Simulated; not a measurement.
**BeLi− (singlet): one geometry, many settings at distance Li1–Be2 = 2.663 Å**

What do other methods and options give for BeLi− (singlet) at this geometry, and how long do they take?

Method: the settings change from run to run; program: unnamed code, Gaussian basis.

44 further runs of the same task are left out: 23 for a known fault of the program, 14 that didn't finish, 7 set aside as unsound or not needed.

## 1. The geometry

The geometry derives from a PBE0/def2-TZVPD stationary point (not a proven minimum). One bond is set to the value named and the two fragments are kept rigid.

2 atoms, charge -1, spin multiplicity 1.

Atoms are counted from 1 here; the program's logs count them from 0.

No contacts short enough for the rule that draws bonds.

## 2. CCSDT on RHF/def2-TZVP

in.yaml

```yaml
crystal:
  periodic: [false, false, false]
  atoms:
    - {symbol: Li, position_ang: [0.000000, 0.000000, 0.000000]}
    - {symbol: Be, position_ang: [0.000000, 0.000000, 2.663000]}
basis:
  gaussian: {orbitals: def2-TZVP}
total_charge: -1
magnetization: {spin_polarized: false}
correlation: {method: ccsdt, electrons: outside_noble_gas}
```

On the command line:

```bash
$ dft run in.yaml --threads 1 --pin off --events-out ev --progress --plain --max-ram 2393MiB
```

Standard output (excerpt; [...] marks lines left out):

```text
Functional definition: HF
  name "HF"
  cite "Fock, Z. Phys. 61, 126 (1930) doi:10.1007/BF01340294"
  parent pbe
[...]
512 factors; integrals over basis functions are off by at most 1.9e-7 eV
[...]
mean field -598.34093397 eV, -21.9886237534 hartree, gradient 2.5e-6 eV, S^2 0.000000; 4 other end points of the search recorded, 0 dependent functions left out; unrestricted orbitals would lower it
determinant -598.34093397 eV, -21.9886237534 hartree, with singles and doubles -600.57981800 eV, -22.0709012237 hartree
determinant -595.98757504 eV, -21.9021394079 hartree, with singles and doubles -598.11963081 eV, -21.9804910123 hartree
2 core orbitals not correlated: weight in the atoms' cores, before any rotation towards them, 1.000 or more for the frozen orbitals, at most 0.000 for the correlated occupied ones
reference -598.34093397 eV, -21.9886237534 hartree; 2, 2 occupied and 29, 29 virtual orbitals, 512 factors
second order -1.44242018 eV of doubles, -0.00000000 eV of singles
cycle   1  -1.87368718 eV  change   -4.3e-1 eV  update   1.2e-1
[...]
cycle  18  -2.36536176 eV  change   -3.1e-7 eV  update   2.0e-7
Total energy: -600.70629573 eV, -22.0755491947 hartree
```

It took 0.57 s on 1 thread of Arm Neoverse V2, shared host.

From the report: correlation -2.3654 eV; T1 0.040; largest double amplitude 0.30.

## 3. CASCI(2,6)/6-31++G**

in.yaml

```yaml
crystal:
  periodic: [false, false, false]
  atoms:
    - {symbol: Li, position_ang: [0.000000, 0.000000, 0.000000]}
    - {symbol: Be, position_ang: [0.000000, 0.000000, 2.663000]}
basis:
  gaussian: {orbitals: "6-31++G**", fitting: {mean_field: def2-universal-jkfit}, point_charges: [{charge: 1.00, position_ang: [4.501, 0.998, -0.907]}]}
total_charge: -1
correlation: {active_space: {window: {electrons: 2, orbitals: 6}, fixed_orbitals: true}}
scf: {lower_state_search: full}
```

Launched as before.

Standard output:

```text
Functional definition: HF
  name "HF"
  cite "Fock, Z. Phys. 61, 126 (1930) doi:10.1007/BF01340294"
  parent pbe
  exchange = exact_x
  correlation = 0
102 factors; integrals over basis functions are off by at most 5.1e-1 eV
mean field evaluation 1: about -601.5523 eV, gradient 6.2e0 eV
mean field evaluation 2: about -602.2736 eV, gradient 1.3e0 eV
mean field evaluation 4: about -602.3345 eV, gradient 2.1e-1 eV
mean field evaluation 8: about -589.9699 eV, gradient 1.0e1 eV
mean field evaluation 16: about -598.6776 eV, gradient 3.2e0 eV
mean field evaluation 32: about -601.1453 eV, gradient 7.0e0 eV
mean field -602.33784484 eV, -22.1355075187 hartree, gradient 2.0e-6 eV, S^2 0.000000; 2 other end points of the search recorded, 0 dependent functions left out
reference -602.33784484 eV, -22.1355075187 hartree; 4, 4 occupied and 34, 34 virtual orbitals, 102 factors
state -602.42740302 eV, -22.1387987210 hartree
Total energy: -602.42740302 eV, -22.1387987210 hartree
```

Run time: 0.09 s. Hardware: 1 thread of Arm Neoverse V2, shared host.

From the report: 36 determinants; active occupations 1.94, 0.05, 0.00, 0.00, 0.00, 0.00.

## 4. CCSD/pcseg-2

in.yaml

```yaml
crystal:
  periodic: [false, false, false]
  atoms:
    - {symbol: Li, position_ang: [0.000000, 0.000000, 0.000000]}
    - {symbol: Be, position_ang: [0.000000, 0.000000, 2.663000]}
basis:
  gaussian: {orbitals: pcseg-2}
total_charge: -1
magnetization: {spin_polarized: true, initial_magnetization: 0}
hamiltonian: {xc: {name: PBE0}}
correlation: {method: ccsd, electrons: valence}
```

The command is unchanged.

Standard output (excerpt; [...] marks lines left out):

```text
Functional definition: PBE0
  name "PBE0"
  cite "Adamo & Barone, J. Chem. Phys. 110, 6158 (1999) doi:10.1063/1.478522"
  cite "Perdew, Burke & Ernzerhof, Phys. Rev. Lett. 77, 3865 (1996) doi:10.1103/PhysRevLett.77.3865"
  parent pbe
[...]
312 factors; integrals over basis functions are off by at most 1.1e-3 eV
[...]
mean field -602.38063453 eV, -22.1370800109 hartree, gradient 5.8e-6 eV, S^2 0.633201; 15 other end points of the search recorded, 0 dependent functions left out
reference -598.71883755 eV, -22.0025114536 hartree; 4, 4 occupied and 26, 26 virtual orbitals, 312 factors
second order -1.30942391 eV of doubles, -0.07737081 eV of singles
cycle   1  -1.68847366 eV  change   -3.0e-1 eV  update   7.7e-2
[...]
cycle  16  -1.98253435 eV  change    1.9e-6 eV  update   6.3e-6
Total energy: -600.70137190 eV, -22.0753682472 hartree
```

Wall time 4.9 s (1 thread of Arm Neoverse V2, shared host).

From the report: ⟨S²⟩ of the determinant 0.633 (pure singlet: 0.00); correlation -1.9825 eV; T1 0.049; largest double amplitude 0.24. The determinant is far from a pure spin state, so its energy mixes those of several spin states (harmless only where they are near-degenerate, as at dissociation). The orbitals are Kohn-Sham ones, so correlation energy and T1 don't compare with those on Hartree-Fock orbitals.

## 5. HF/def2-SVP

in.yaml

```yaml
crystal:
  periodic: [false, false, false]
  atoms:
    - {symbol: Li, position_ang: [0.000000, 0.000000, 0.000000]}
    - {symbol: Be, position_ang: [0.000000, 0.000000, 2.663000]}
basis:
  gaussian: {orbitals: def2-SVP}
total_charge: -1
magnetization: {spin_polarized: false}
hamiltonian: {xc: hf}
scf: {lower_state_search: off}
output: {forces: true, orbitals: {seedname: orbitals}}
```

The command is unchanged.

Standard output (excerpt; [...] marks lines left out):

```text
Functional definition: HF
  name "HF"
  cite "Fock, Z. Phys. 61, 126 (1930) doi:10.1007/BF01340294"
  parent pbe
[...]
257 factors; integrals over basis functions are off by at most 1.9e-4 eV
[...]
a density is far from that of the atoms, so the factors are made again for it
266 factors; integrals over basis functions are off by at most 1.8e-4 eV
[...]
mean field -597.61935642 eV, -21.9621062673 hartree, gradient 1.2e-6 eV, S^2 0.000000; 0 other end points of the search recorded, 0 dependent functions left out
[...]
reference -597.61935642 eV, -21.9621062673 hartree; 4, 4 occupied and 14, 14 virtual orbitals, 266 factors
Total energy: -597.61935642 eV, -21.9621062673 hartree
Atom 0 at     0.000000     0.000000     0.000000 Å, force    -0.000000     0.000000    -0.689620 eV/Å
Atom 1 at     0.000000     0.000000     2.663000 Å, force     0.000000     0.000000     0.689620 eV/Å
Dipole moment:    -0.000000     0.000000     0.993836 e Å
Checks for a lower state left out: stability, starts, cluster_reference, orbital_swaps, neighbouring_geometries, increment
```

Run time: 0.09 s. Hardware: 1 thread of Arm Neoverse V2, shared host.

## 6. MP2 on RHF/6-31++G**

in.yaml

```yaml
crystal:
  periodic: [false, false, false]
  atoms:
    - {symbol: Li, position_ang: [0.000000, 0.000000, 0.000000]}
    - {symbol: Be, position_ang: [0.000000, 0.000000, 2.663000]}
basis:
  gaussian: {orbitals: "6-31++G**", point_charges: [{charge: -1.00, position_ang: [3.658, -0.990, 0.618]}]}
total_charge: -1
magnetization: {spin_polarized: false}
correlation: {method: mp2, electrons: all}
output: {forces: true}
```

The command is unchanged.

Standard output (excerpt; [...] marks lines left out):

```text
Functional definition: HF
  name "HF"
  cite "Fock, Z. Phys. 61, 126 (1930) doi:10.1007/BF01340294"
  parent pbe
[...]
341 factors; integrals over basis functions are off by at most 1.0e-3 eV
[...]
mean field -596.50296015 eV, -21.9210794613 hartree, gradient 2.6e-6 eV, S^2 0.000000; 9 other end points of the search recorded, 0 dependent functions left out; unrestricted orbitals would lower it
reference -596.50296015 eV, -21.9210794613 hartree; 4, 4 occupied and 34, 34 virtual orbitals, 341 factors
second order -1.35459806 eV of doubles, -0.00000000 eV of singles
[...]
Total energy: -597.85755821 eV, -21.9708600218 hartree
Atom 0 at     0.000000     0.000000     0.000000 Å, force     0.187677    -0.050793    -0.192525 eV/Å
Atom 1 at     0.000000     0.000000     2.663000 Å, force    -0.057761     0.015633     0.256524 eV/Å
Dipole moment:     2.346832    -0.635146     2.305834 e Å
```

Run time: 0.27 s. Hardware: 1 thread of Arm Neoverse V2, shared host.

## 7. NEVPT4(SD)(2,8)/pcseg-2

in.yaml

```yaml
crystal:
  periodic: [false, false, false]
  atoms:
    - {symbol: Li, position_ang: [0.000000, 0.000000, 0.000000]}
    - {symbol: Be, position_ang: [0.000000, 0.000000, 2.663000]}
basis:
  gaussian: {orbitals: pcseg-2, fitting: {mean_field: def2-universal-jkfit}}
total_charge: -1
correlation: {method: fic_nevpt4_sd, electrons: valence, active_space: {window: {electrons: 2, orbitals: 8}}}
```

Same command.

Standard output (excerpt; [...] marks lines left out):

```text
Functional definition: HF
  name "HF"
  cite "Fock, Z. Phys. 61, 126 (1930) doi:10.1007/BF01340294"
  parent pbe
[...]
102 factors; integrals over basis functions are off by at most 4.2e-1 eV
[...]
mean field -598.25659957 eV, -21.9855245211 hartree, gradient 2.8e-6 eV, S^2 0.000000; 3 other end points of the search recorded, 0 dependent functions left out; unrestricted orbitals would lower it
reference -598.25659957 eV, -21.9855245211 hartree; 4, 4 occupied and 26, 26 virtual orbitals, 102 factors
state -599.22259538 eV, -22.0210242126 hartree
state -599.22259538 eV, -22.0210242126 hartree; corrected -600.54037263 eV, -22.0694516332 hartree
state -599.13599097 eV, -22.0178415592 hartree
state -599.13599097 eV, -22.0178415592 hartree; corrected -600.69319386 eV, -22.0750677100 hartree
state -599.13599097 eV, -22.0178415592 hartree; corrected -600.69319386 eV, -22.0750677100 hartree
WARN: 1 active orbitals are nearly empty or full. The corrections depend on them more than the energy does, and are more stable in an active space without them
WARN: the results are in doubt because another end's mean lies 0.087 eV lower, and its corrected mean 0.153 eV higher
Total energy: -600.69319386 eV, -22.0750677100 hartree
In doubt: another end's mean lies 0.087 eV lower, and its corrected mean 0.153 eV higher
```

It took 2.7 s on 1 thread of Arm Neoverse V2, shared host.

From the report: 34 determinants; active occupations 1.65, 0.24, 0.05, 0.05, 0.01, 0.00, 0.00, 0.00. Mind the lines of doubt at the end of the log.

## 8. CCSDT(Q) on UHF/def2-mTZVP

in.yaml

```yaml
crystal:
  periodic: [false, false, false]
  atoms:
    - {symbol: Li, position_ang: [0.000000, 0.000000, 0.000000]}
    - {symbol: Be, position_ang: [0.000000, 0.000000, 2.663000]}
basis:
  gaussian: {orbitals: def2-mTZVP}
total_charge: -1
magnetization: {spin_polarized: true, initial_magnetization: 0}
correlation: {method: ccsdt_q, electrons: outside_noble_gas}
accuracy: high
output: {forces: true}
```

The command is unchanged.

Standard output (excerpt; [...] marks lines left out):

```text
Functional definition: HF
  name "HF"
  cite "Fock, Z. Phys. 61, 126 (1930) doi:10.1007/BF01340294"
  parent pbe
[...]
391 factors; integrals over basis functions are off by at most 3.0e-9 eV
[...]
mean field -598.84061705 eV, -22.0069867677 hartree, gradient 2.1e-8 eV, S^2 0.849438; 20 other end points of the search recorded, 0 dependent functions left out
determinant -598.84061705 eV, -22.0069867677 hartree, with singles and doubles -600.07556879 eV, -22.0523704071 hartree
determinant -598.24888472 eV, -21.9852410057 hartree, with singles and doubles -599.33651171 eV, -22.0252105603 hartree
determinant -598.23781077 eV, -21.9848340455 hartree, with singles and doubles -599.31607005 eV, -22.0244593434 hartree
determinant -598.23676139 eV, -21.9847954815 hartree, with singles and doubles -599.33144933 eV, -22.0250245212 hartree
[...]
determinant -598.31839669 eV, -21.9877955235 hartree, with singles and doubles -600.20263569 eV, -22.0570400298 hartree
2 core orbitals not correlated: weight in the atoms' cores, before any rotation towards them, 1.000 or more for the frozen orbitals, at most 0.000 for the correlated occupied ones
reference -598.84061705 eV, -22.0069867677 hartree; 2, 2 occupied and 15, 15 virtual orbitals, 391 factors
second order -0.65119967 eV of doubles, -0.00000000 eV of singles
cycle   1  -0.91111654 eV  change   -2.6e-1 eV  update   8.1e-2
[...]
cycle  37  -1.42187522 eV  change   8.2e-11 eV  update  1.2e-10
perturbative correction -0.00633862 eV, -0.0002329399 hartree
[...]
Total energy: -600.26883089 eV, -22.0594726583 hartree
Atom 0 at     0.000000     0.000000     0.000000 Å, force     0.000000    -0.000000    -0.283231 eV/Å
Atom 1 at     0.000000     0.000000     2.663000 Å, force    -0.000000     0.000000     0.283231 eV/Å
Dipole moment:     0.000000    -0.000000     0.491083 e Å
```

Wall time 3.3 s (1 thread of Arm Neoverse V2, shared host).

From the report: ⟨S²⟩ of the determinant 0.849 (pure singlet: 0.00); correlation -1.4282 eV; T1 0.184; largest double amplitude 0.39. The determinant is far from a pure spin state, so its energy mixes those of several spin states (harmless only where they are near-degenerate, as at dissociation).

## 9. CCSD/cc-pVTZ-DK

in.yaml

```yaml
crystal:
  periodic: [false, false, false]
  atoms:
    - {symbol: Li, position_ang: [0.000000, 0.000000, 0.000000]}
    - {symbol: Be, position_ang: [0.000000, 0.000000, 2.663000]}
basis:
  gaussian: {orbitals: cc-pVTZ-DK}
total_charge: -1
magnetization: {spin_polarized: false}
hamiltonian: {xc: {name: r2SCAN}}
correlation: {method: ccsd, electrons: outside_noble_gas}
scf: {omitted_lower_state_checks: [cluster_reference]}
output: {forces: true}
```

Same command.

Standard output (excerpt; [...] marks lines left out):

```text
Functional definition: r2SCAN
  name "r2SCAN"
  cite "Furness, Kaplan, Ning, Perdew & Sun, J. Phys. Chem. Lett. 11, 8208 (2020) doi:10.1021/acs.jpclett.0c02405"
  cite "Furness, Kaplan, Ning, Perdew & Sun, J. Phys. Chem. Lett. 11, 9248 (2020) doi:10.1021/acs.jpclett.0c03077"
  parent r2scan
[...]
358 factors; integrals over basis functions are off by at most 1.2e-3 eV
[...]
mean field -603.10441837 eV, -22.1636785762 hartree, gradient 2.4e-6 eV, S^2 0.000000; 5 other end points of the search recorded, 0 dependent functions left out; unrestricted orbitals would lower it
2 core orbitals not correlated: weight in the atoms' cores, before any rotation towards them, 1.000 or more for the frozen orbitals, at most 0.000 for the correlated occupied ones
reference -598.37132813 eV, -21.9897407180 hartree; 2, 2 occupied and 56, 56 virtual orbitals, 358 factors
second order -1.76207305 eV of doubles, -0.06429435 eV of singles
cycle   1  -2.09197068 eV  change   -2.7e-1 eV  update   1.2e-1
[...]
cycle  16  -2.42959989 eV  change   -1.6e-7 eV  update   6.3e-7
[...]
Total energy: -600.80092801 eV, -22.0790268669 hartree
Relativity: scalar
Atom 0 at     0.000000     0.000000     0.000000 Å, force     0.000000    -0.000000    -0.281374 eV/Å
Atom 1 at     0.000000     0.000000     2.663000 Å, force    -0.000000     0.000000     0.281374 eV/Å
Dipole moment:    -0.000000    -0.000000     0.823807 e Å
Checks for a lower state left out: cluster_reference
```

Run time: 6 s. Hardware: 1 thread of Arm Neoverse V2, shared host.

From the report: correlation -2.4296 eV; T1 0.024; largest double amplitude 0.26. The orbitals are Kohn-Sham ones, so correlation energy and T1 don't compare with those on Hartree-Fock orbitals.

## 10. CCSDT(Q) on RHF/aug-cc-pVDZ

in.yaml

```yaml
crystal:
  periodic: [false, false, false]
  atoms:
    - {symbol: Li, position_ang: [0.000000, 0.000000, 0.000000]}
    - {symbol: Be, position_ang: [0.000000, 0.000000, 2.663000]}
basis:
  gaussian: {orbitals: aug-cc-pVDZ}
total_charge: -1
magnetization: {spin_polarized: false}
correlation: {method: ccsdt_q, electrons: outside_noble_gas, diis_vectors: 1}
scf: {lower_state_search: off}
```

Launched as before.

Standard output (excerpt; [...] marks lines left out):

```text
Functional definition: HF
  name "HF"
  cite "Fock, Z. Phys. 61, 126 (1930) doi:10.1007/BF01340294"
  parent pbe
[...]
733 factors; integrals over basis functions are off by at most 1.5e-7 eV
[...]
mean field -598.49292541 eV, -21.9942093356 hartree, gradient 1.5e-6 eV, S^2 0.000000; 0 other end points of the search recorded, 0 dependent functions left out
2 core orbitals not correlated: weight in the atoms' cores, before any rotation towards them, 1.000 or more for the frozen orbitals, at most 0.000 for the correlated occupied ones
reference -598.49292541 eV, -21.9942093356 hartree; 2, 2 occupied and 42, 42 virtual orbitals, 733 factors
second order -1.48986984 eV of doubles, -0.00000000 eV of singles
cycle   1  -1.86159001 eV  change   -3.7e-1 eV  update   1.3e-1
[...]
cycle  43  -2.37322912 eV  change    6.7e-9 eV  update   4.2e-7
perturbative correction -0.01115351 eV, -0.0004098839 hartree
Total energy: -600.87730804 eV, -22.0818337811 hartree
Checks for a lower state left out: stability, starts, cluster_reference, orbital_swaps, neighbouring_geometries, increment
```

Wall time 2.9 s (1 thread of Arm Neoverse V2, shared host).

From the report: correlation -2.3844 eV; T1 0.065; largest double amplitude 0.23.

## 11. All runs side by side

 † marks a result that the program doubts.

```csv
level,correlated,functions,energy (eV),time
CCSDT on RHF/def2-TZVP,outside noble gas,33,-600.7063,0.57 s
"CASCI(2,6)/6-31++G** (beside a point charge)",,38,-602.4274,0.09 s
CCSD/pcseg-2 (on PBE0 orbitals),valence,30,-600.7014,4.9 s
HF/def2-SVP,,18,-597.6194,0.09 s
MP2 on RHF/6-31++G** (beside a point charge),all,38,-597.8576,0.27 s
"NEVPT4(SD)(2,8)/pcseg-2 †",valence,30,-600.6932,2.7 s
CCSDT(Q) on UHF/def2-mTZVP,outside noble gas,19,-600.2688,3.3 s
CCSD/cc-pVTZ-DK (on r2SCAN orbitals),outside noble gas,60,-600.8009,6 s
CCSDT(Q) on RHF/aug-cc-pVDZ,outside noble gas,46,-600.8773,2.9 s
```

## 12. What came out

| quantity | value |
| --- | --- |
| runs | 9 |
| quickest | CASCI(2,6)/6-31++G** (beside a point charge), 0.09 s |
| slowest | CCSD/cc-pVTZ-DK (on r2SCAN orbitals), 6 s |

What this shows: Total energies in different bases, with other cores or another treatment of relativity can't be set against each other. CCSD/cc-pVTZ-DK (on r2SCAN orbitals) took 67 times as long as CASCI(2,6)/6-31++G** (beside a point charge); the jobs differ in more than the method.
